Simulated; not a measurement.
# Se: response to strain

Aim: deform Se (equal xx and yy strain of +2 %) and compute stress, forces and field gradients with LAPW, PAW and all-electron datasets made for the crystal.

Program: an electronic-structure code. Level of theory: DFT PBEsol, scalar-relativistic. These are calculated values, not measurements.

## (1) The starting structure

Symmetry: R-3, No. 148, trigonal system. The conventional cell has a = 11.362 Å, b = 11.362 Å, c = 4.429 Å, α = 90.00°, β = 90.00°, γ = 120.00°. Se (site symmetry 1) is surrounded by 2 Se at 2.36 Å.

Structure file:

```
Se
1.0
     5.68100    3.27993    1.47633
    -5.68100    3.27993    1.47633
     0.00000   -6.55985    1.47633
Se
6
Cartesian
  0.6712 -4.5696 2.0098
  3.6218 2.8661 2.0098
  -4.2930 1.7035 2.0098
  -0.6712 4.5696 2.4192
  -3.6218 -2.8661 2.4192
  4.2930 -1.7035 2.4192
```

Atoms are numbered in the order of the input: Se1, Se2, Se3, Se4, Se5, Se6.

## (2) After the deformation

Space group R-3 before, R-3 after.

## (3) All-electron LAPW

Input file input.yaml:

```yaml
crystal:
  lattice:
    - [5.7946198591, 3.3455253355, 1.47633]
    - [-5.7946198591, 3.3455253355, 1.47633]
    - [0.0, -6.6910506711, 1.47633]
  atoms:
    - { symbol: Se, position: [0.28066, 0.16251, 0.91818] }
    - { symbol: Se, position: [0.91818, 0.28066, 0.16251] }
    - { symbol: Se, position: [0.16251, 0.91818, 0.28066] }
    - { symbol: Se, position: [0.71934, 0.83749, 0.08182] }
    - { symbol: Se, position: [0.08182, 0.71934, 0.83749] }
    - { symbol: Se, position: [0.83749, 0.08182, 0.71934] }
kpoints:
  mp_grid: { grid: [6, 6, 6] }
  band_path:
    path:
      - [0.0, 0.0, 0.0]
      - [0.5, 0.0, 0.0]
      - [0.5, -0.5, 0.5]
      - [0.1991220687, -0.8008779313, 0.1991220687]
      - [0.1991220687, 0.1991220687, 0.1991220687]
      - [0.0, 0.0, 0.0]
      - [0.5, -0.5, 0.0]
    npoints: 5
scf:
  occupations: { method: fermi_dirac, width: 0.01 }
hamiltonian:
  xc: pbesol
  pseudopotentials: { kind: all_electron, lapw: { basis_error: 0.001 } }
output:
  forces: true
  stress: true
  eigenvalues: true
```

The run is started by

```bash
$ dft run input.yaml --threads 2 --pin off --max-ram 8192MiB --backend cpu --events-out ev --progress --plain --runs-dir out
```

Log (excerpt; [...] marks lines left out):

```text
LAPW: plane waves up to 9.141 Å⁻¹, error target 1.0e-3 eV per atom; small_component_spin mean_spin; Se in spheres of 1.197 Å, 24 of its electrons in bands, Dirac shells []
[...]
Pseudopotentials: kind: all_electron
Pseudopotential: Se, LAPW, valence charge 24, Koelling and Harmon's equation, gaussian nucleus
Functional definition: PBEsol
[...]
Crystal: 6 atoms, lattice volume = 171.721 Å³
Basis set: ecut = 318.3553652553071 eV, 2195 PW (Γ), FFT grids on a1+a2+a3, a2, a3, exchange–correlation at level 2
Bands: 87, of which v1, the nominal top of the filled ones, is band 72 counted from 1 (71 counted from 0)
Symmetry: 6 space group operations
Space group: R-3 (ITA 148), of the structure as read, at distance tolerance 5.6e-5 Å
k-points: 40 of 216
[...]
SCF iter   1: F=—  HF=-396484.706426 eV  |F-HF|=—  |Δ(HF+E_count)|=         —  Δρ=2.12e-2  dr2=6.29e-1  ethr=4.39e-4  ⟨swp⟩=2.2  Hψ=21437  notcnv=0
[...]
the basis was enlarged: its passes take 839.6 KiB over the memory plan, 2 of 2 planned eigensolver slots
[...]
SCF iter   9: F=-396484.424595 eV  HF=-396484.424595 eV  |F-HF|=2.81e-8  |Δ(HF+E_count)|=   2.44e-7  Δρ=2.37e-6  dr2=1.63e-8  ethr=1.06e-10  ⟨swp⟩=3.0  Hψ=10573  notcnv=0
[...]
NSCF: frozen V_eff on 31 k-points
SCF converged after 9 iterations
Free energy (F): -396484.424595 eV
[...]
E sigma→0 (E₀):  -396484.424595 eV
Fermi energy:    6.953303 eV
[...]
--- Forces (eV/Å), atoms counted from 1 ---
  atom   1  Se     0.03663638    -0.11611673    -0.16027953
  atom   2  Se     0.08224185     0.08978640    -0.16027953
  atom   3  Se    -0.11887823     0.02633033    -0.16027953
  atom   4  Se    -0.03663638     0.11611673     0.16027953
  atom   5  Se    -0.08224185    -0.08978640     0.16027953
  atom   6  Se     0.11887823    -0.02633033     0.16027953
[...]
--- Stress (GPa, compression-positive) ---
       -2.884278       0.000000       0.000000
        0.000000      -2.884278      -0.000000
        0.000000      -0.000000      -0.932335
  P = ⅓ Tr σ = -2.2336 GPa (-22.336 kbar)
--- Band table (eV; the first three rows and the last of 40) ---
[...]
```

Wall time 30 s (2 threads of AMD EPYC 9R45 (Zen 5), shared host); peak memory 1 GiB.

Read from it: pressure -2.23 GPa; gap 0.95 eV, indirect from T to P0–P2; largest force 0.201 eV/Å.

## (4) Frozen-core PAW

Changes to input.yaml since step 3:

```diff
@@ -14,12 +14,2 @@
   mp_grid: { grid: [6, 6, 6] }
-  band_path:
-    path:
-      - [0.0, 0.0, 0.0]
-      - [0.5, 0.0, 0.0]
-      - [0.5, -0.5, 0.5]
-      - [0.1991220687, -0.8008779313, 0.1991220687]
-      - [0.1991220687, 0.1991220687, 0.1991220687]
-      - [0.0, 0.0, 0.0]
-      - [0.5, -0.5, 0.0]
-    npoints: 5
 scf:
@@ -28,3 +18,3 @@
   xc: pbesol
-  pseudopotentials: { kind: all_electron, lapw: { basis_error: 0.001 } }
+  pseudopotentials: { kind: paw }
 output:
@@ -33 +23,2 @@
   eigenvalues: true
+  efg: { contact_densities: true }
```

The run is started by

```bash
$ dft run input.yaml --threads 2 --pin off --max-ram 8192MiB --backend cpu --events-out ev --progress --plain --runs-dir out
```

Log (excerpt; [...] marks lines left out):

```text
[...]
Pseudopotentials: kind: paw
Pseudopotential: Se, paw, valence charge 16, recommended cutoff 420 eV (normal)
[... 1 set-up line as earlier in the session ...]
[...]
Crystal: 6 atoms, lattice volume = 171.721 Å³
Basis set: ecut = 420 eV, 3401 PW (Γ), exchange–correlation on 96×96×96 points (8 copies of the dense FFT grid, shifted against one another)
Bands: 58, of which v1, the nominal top of the filled ones, is band 48 counted from 1 (47 counted from 0)
[... 2 set-up lines as earlier in the session ...]
k-points: 40 of 216
[...]
SCF iter   1: F=—  HF=-32544.788508 eV  |F-HF|=—  |Δ(HF+E_count)|=         —  Δρ=2.59e-3  dr2=1.15e-2  ethr=1.77e-3  ⟨swp⟩=6.1  Hψ=8578  notcnv=0  defer=1
[...]
--- Stress (GPa, compression-positive) ---
       -2.884202       0.000000       0.000000
       -0.000000      -2.884202      -0.000000
        0.000000      -0.000000      -0.930405
  P = ⅓ Tr σ = -2.2329 GPa (-22.329 kbar)
--- PAW observables at the nuclei: V_zz in 10²¹ V/m², potentials from the cell's mean, atoms counted from 1 ---
  atom   1  Se V_zz =   -57.508793   η = 0.2647   by run symmetry: allowed
            electrostatic potential = -4706.754684 V   contact ρ = 262418.045403 e/Å³
  atom   2  Se V_zz =   -57.508793   η = 0.2647   by run symmetry: allowed
            electrostatic potential = -4706.754684 V   contact ρ = 262418.045401 e/Å³
[...]
            electrostatic potential = -4706.754684 V   contact ρ = 262418.045403 e/Å³
[...]
            electrostatic potential = -4706.754684 V   contact ρ = 262418.045403 e/Å³
[...]
            electrostatic potential = -4706.754684 V   contact ρ = 262418.045401 e/Å³
[...]
            electrostatic potential = -4706.754684 V   contact ρ = 262418.045403 e/Å³
--- Band table (eV; the first three rows and the last of 40) ---
[...]
```

It took 3.3 s on 2 threads of AMD EPYC 9R45 (Zen 5), shared host; peak memory 0.71 GiB.

Read from it: pressure -2.23 GPa; gap on the k mesh 0.95 eV; largest force 0.197 eV/Å; Vzz Se1 -57.5 (η = 0.26) (10²¹ V/m²).

## (5) Datasets made for this crystal

Changes to input.yaml since step 4:

```diff
@@ -18,3 +18,3 @@
   xc: pbesol
-  pseudopotentials: { kind: paw }
+  pseudopotentials: { kind: all_electron, datasets: crystal }
 output:
```

The run is started by

```bash
$ dft run input.yaml --threads 2 --pin off --max-ram 8192MiB --backend cpu --events-out ev --progress --plain --runs-dir out
```

Log:

```text
hamiltonian.pseudopotentials.datasets: crystal makes datasets for this crystal and solves the spheres of its atoms anew in each pass: cutoff 200.0 eV, the density's 1000.0 eV; for an error of 0.50 meV an atom under PBE, 3.0 meV for the cell; an energy difference from a run of another recipe may be off by several times the error for the cell, under r2SCAN by more, where some 0.1 meV an atom stays at smaller errors; Se in spheres of 1.196 Å, 6 of its electrons in bands, 10 on its site; only band paths and densities of states list, in semicore columns, the levels of the semicore shells that are solved separately: 3d of Se
Engine: dft
[... 1 set-up line as earlier in the session ...]
Pseudopotential: Se, paw, valence charge 16, recommended cutoff 200 eV (normal), Koelling and Harmon's equation, gaussian nucleus
[... 1 set-up line as earlier in the session ...]
  exchange = pbesol_x
  correlation = pbesol_c
Crystal: 6 atoms, lattice volume = 171.721 Å³
Basis set: ecut = 200 eV, 1113 PW (Γ), exchange–correlation on 72×72×72 points (8 copies of the dense FFT grid, shifted against one another)
Bands: 24, of which v1, the nominal top of the filled ones, is band 18 counted from 1 (17 counted from 0)
[... 2 set-up lines as earlier in the session ...]
k-points: 40 of 216
Non-local potential: Se, projectors of the file, l = 0: 1, l = 1: 2
PAW form: soft (Blöchl's): semilocal exchange-correlation on the pseudo side does not see the compensation charge
PAW one-centre angular grid: Se, 110 points (default); XC on its mesh's 1857 points in the sphere
Initial density: superposition of atomic densities (neutral atoms: chi_scale 0, normalization atom)
Initial wavefunctions: pseudopotential atomic-orbital guess
Functional: x = pbesol(κ = 0.804, μ = 0.12345679012345678), c = pbesol(β = 0.046)
iter 1 solved again at ethr=2.61e-3 eV; its pass at ethr=1.00e-1 eV (dr2=9.39e-1 eV) is discarded
SCF iter   1: F=—  HF=-396484.687302 eV  |F-HF|=—  |Δ(HF+E_count)|=         —  Δρ=2.84e-2  dr2=9.51e-1  ethr=2.61e-3  ⟨swp⟩=3.3  Hψ=5316  notcnv=0
preconditioner: auto → Resta (q_TF=auto, 2.103 Å⁻¹)  ε∞=4.9  [insulator: Δε(μ)=1.144 eV  Ē_g=8.560 eV  σ=0.010 eV  W_gap=1.00  n_scr=24 (ndim 8)  ℏωp=17.0 eV  f_vac=0.000  D(μ)=0.00/eV (n_scr^D=0)  ε∞_Penn≈4.9]
SCF iter   2: F=—  HF=-396484.493604 eV  |F-HF|=—  |Δ(HF+E_count)|=   1.94e-1  Δρ=1.49e-2  dr2=2.82e-1  ethr=2.61e-3  ⟨swp⟩=2.0  Hψ=1920  notcnv=0
iter 3 solved again at ethr=1.12e-5 eV; its pass at ethr=7.83e-4 eV (dr2=4.05e-3 eV) is discarded
SCF iter   3: F=—  HF=-396484.425741 eV  |F-HF|=—  |Δ(HF+E_count)|=   6.79e-2  Δρ=1.53e-3  dr2=4.24e-3  ethr=1.12e-5  ⟨swp⟩=4.0  Hψ=5399  notcnv=0
SCF iter   4: F=—  HF=-396484.426311 eV  |F-HF|=—  |Δ(HF+E_count)|=   5.70e-4  Δρ=6.77e-4  dr2=1.04e-3  ethr=1.12e-5  ⟨swp⟩=2.0  Hψ=1829  notcnv=0
SCF iter   5: F=—  HF=-396484.426643 eV  |F-HF|=—  |Δ(HF+E_count)|=   3.32e-4  Δρ=1.06e-4  dr2=3.64e-5  ethr=2.88e-6  ⟨swp⟩=2.0  Hψ=1771  notcnv=0
SCF iter   6: F=—  HF=-396484.426669 eV  |F-HF|=—  |Δ(HF+E_count)|=   2.59e-5  Δρ=4.70e-5  dr2=6.39e-6  ethr=1.01e-7  ⟨swp⟩=3.0  Hψ=1845  notcnv=0
SCF iter   7: F=—  HF=-396484.426676 eV  |F-HF|=—  |Δ(HF+E_count)|=   6.63e-6  Δρ=9.82e-6  dr2=4.37e-7  ethr=1.77e-8  ⟨swp⟩=3.0  Hψ=1979  notcnv=0
SCF iter   8: F=-396484.426676 eV  HF=-396484.426676 eV  |F-HF|=5.26e-8  |Δ(HF+E_count)|=   1.76e-7  Δρ=3.46e-6  dr2=4.54e-8  ethr=1.22e-9  ⟨swp⟩=3.0  Hψ=2099  notcnv=0
SCF 1 converged in 8 iterations: F = -396484.426655 eV  dr2 = 4.54e-8
  Residual-converged pass: ⟨swp⟩=3.1  Hψ=2283  notcnv=0  max |occ|·‖R‖ = 6.5e-6 eV (tolerance 6.7e-6 eV)  dr2=4.56e-8  dr2_onsite=3.91e-9  max |Δocc| = 0.0e0
SCF converged after 8 iterations
Free energy (F): -396484.426655 eV
Harris-Foulkes:  -396484.426655 eV  (|F-HF|=5.26e-8)
Internal energy: -396484.426655 eV  (E = F + TS)
E sigma→0 (E₀):  -396484.426655 eV
Past the cutoff: the bands carry plane waves up to 1.75 times it, of which those up to 1.5 times it add -0.000365 eV an atom, each by itself; the spheres take 0.000100 eV an atom off the energy for waves past 1.75 times it
By the cutoff:   a pressure is off by up to 0.005 GPa (1.2 times the spheres' own share and the shells' term, over an atom's volume, and 0.004 GPa: a bound that held against runs at twice the plane waves)
Past the cutoffs: a stress includes 0.0017 GPa for waves and charges beyond them, in addition to the slope of what the spheres take
In the spheres:  the bands' charges fall short by 3.0e-7 e at most (sound up to 1e-3), those of shells solved beside the bands by 4.1e-8 e (sound up to 5e-4)
Fermi energy:    6.953348 eV
--- Per-component energies (eV) ---
  The terms above E_closure are by the made datasets' own strengths, without shells solved beside the bands.
--- Forces (eV/Å), atoms counted from 1 ---
  atom   1  Se     0.03674423    -0.11576271    -0.15985269
  atom   2  Se     0.08188133     0.08970280    -0.15985269
  atom   3  Se    -0.11862557     0.02605992    -0.15985269
  atom   4  Se    -0.03674423     0.11576271     0.15985269
  atom   5  Se    -0.08188133    -0.08970280     0.15985269
  atom   6  Se     0.11862557    -0.02605992     0.15985269
  max |Σ_I F_I| component: 2.78e-17 eV/Å
--- Stress (GPa, compression-positive) ---
       -2.887094      -0.000000       0.000000
        0.000000      -2.887094      -0.000000
        0.000000      -0.000000      -0.935601
  P = ⅓ Tr σ = -2.2366 GPa (-22.366 kbar)
  It holds what live shells' own plane waves past their cutoff add
--- PAW observables at the nuclei: V_zz in 10²¹ V/m², potentials from the cell's mean, atoms counted from 1 ---
  atom   1  Se V_zz =   -57.993877   η = 0.2658   by run symmetry: allowed
            electrostatic potential = -4705.117756 V   contact ρ = 262485.991708 e/Å³
  atom   2  Se V_zz =   -57.993877   η = 0.2658   by run symmetry: allowed
            electrostatic potential = -4705.117756 V   contact ρ = 262485.991714 e/Å³
  atom   3  Se V_zz =   -57.993877   η = 0.2658   by run symmetry: allowed
            electrostatic potential = -4705.117756 V   contact ρ = 262485.991704 e/Å³
  atom   4  Se V_zz =   -57.993877   η = 0.2658   by run symmetry: allowed
            electrostatic potential = -4705.117756 V   contact ρ = 262485.991708 e/Å³
  atom   5  Se V_zz =   -57.993877   η = 0.2658   by run symmetry: allowed
            electrostatic potential = -4705.117756 V   contact ρ = 262485.991714 e/Å³
  atom   6  Se V_zz =   -57.993877   η = 0.2658   by run symmetry: allowed
            electrostatic potential = -4705.117756 V   contact ρ = 262485.991704 e/Å³
--- Band table (eV; the first three rows and the last of 40) ---
  k-point 0: bands = ["-9.0470", "-7.4413", "-7.4413", "-5.3374", "-5.3374", "-3.7697", "1.0547", "1.6322", "2.2122", "2.2122", "3.8005", "3.8005", "4.4471", "5.2644", "5.6368", "5.6368", "5.7818", "5.7818", "7.9726", "7.9726", "8.7509"]
  k-point 1: bands = ["-8.9746", "-7.4853", "-7.4458", "-5.3413", "-5.2552", "-3.7974", "1.1601", "1.5767", "1.9617", "2.0951", "3.4752", "3.7858", "4.0161", "5.3712", "5.4606", "5.7380", "5.9642", "6.0464", "7.7525", "7.9435", "8.5305"]
  k-point 2: bands = ["-8.8110", "-7.5832", "-7.4558", "-5.3472", "-5.0860", "-3.8857", "1.2101", "1.4401", "1.9487", "2.0487", "2.7521", "3.5817", "3.6098", "5.0343", "5.4331", "5.6474", "6.0461", "6.0505", "7.9505", "8.0615", "8.3930"]
  k-point 39: bands = ["-8.5732", "-7.6405", "-7.6405", "-5.3899", "-5.3899", "-3.2968", "1.2771", "1.6657", "1.6657", "2.5226", "2.9737", "2.9737", "3.1773", "4.9048", "4.9048", "5.1345", "5.1345", "6.4844", "7.6997", "7.6997", "8.1963"]
```

Run time: 3.5 s. Hardware: 2 threads of AMD EPYC 9R45 (Zen 5), shared host; peak memory 0.72 GiB.

Result: pressure -2.24 GPa; gap on the k mesh 0.96 eV; largest force 0.201 eV/Å; Vzz Se1 -58.0 (η = 0.27) (10²¹ V/m²).

## (6) Side by side

Stress (GPa, compression positive):

| method | xx | yy | zz | yz | xz | xy |
| --- | --- | --- | --- | --- | --- | --- |
| LAPW | -2.88 | -2.88 | -0.93 | 0.00 | 0.00 | 0.00 |
| PAW | -2.88 | -2.88 | -0.93 | 0.00 | 0.00 | 0.00 |
| crystal datasets | -2.89 | -2.89 | -0.94 | 0.00 | 0.00 | 0.00 |

Forces (eV/Å):

| atom | LAPW x | LAPW y | LAPW z | PAW x | PAW y | PAW z | crystal datasets x | crystal datasets y | crystal datasets z |
| --- | --- | --- | --- | --- | --- | --- | --- | --- | --- |
| Se1 | 0.037 | -0.116 | -0.160 | 0.038 | -0.114 | -0.157 | 0.037 | -0.116 | -0.160 |
| Se2 | 0.082 | 0.090 | -0.160 | 0.080 | 0.090 | -0.157 | 0.082 | 0.090 | -0.160 |
| Se3 | -0.119 | 0.026 | -0.160 | -0.117 | 0.024 | -0.157 | -0.119 | 0.026 | -0.160 |
| Se4 | -0.037 | 0.116 | 0.160 | -0.038 | 0.114 | 0.157 | -0.037 | 0.116 | 0.160 |
| Se5 | -0.082 | -0.090 | 0.160 | -0.080 | -0.090 | 0.157 | -0.082 | -0.090 | 0.160 |
| Se6 | 0.119 | -0.026 | 0.160 | 0.117 | -0.024 | 0.157 | 0.119 | -0.026 | 0.160 |

```
          method  pressure (GPa)  gap on the k mesh (eV)  largest force (eV/Å)  Vzz Se1 (10²¹ V/m²)  SCF cycles, all passes
            LAPW           -2.23                    0.96                 0.201                    –                       9
             PAW           -2.23                    0.95                 0.197               -57.51                       7
crystal datasets           -2.24                    0.96                 0.201               -57.99                       8
```

## (7) Summary of results

| quantity | value |
| --- | --- |
| pressure | LAPW -2.23, PAW -2.23, crystal datasets -2.24 GPa |
| largest shear or deviatoric stress (LAPW) | 1.30 GPa |

The largest part of the stress beyond the pressure is 1.30 GPa in size, in the zz component; the atoms are carried along and not relaxed. No run of the undeformed cell stands beside it, so the pressure holds what the given cell had before the change. PAW: stress within 0.01 GPa of LAPW, forces within 3 meV/Å. Crystal datasets: stress within 0.01 GPa of LAPW, forces within 1 meV/Å.
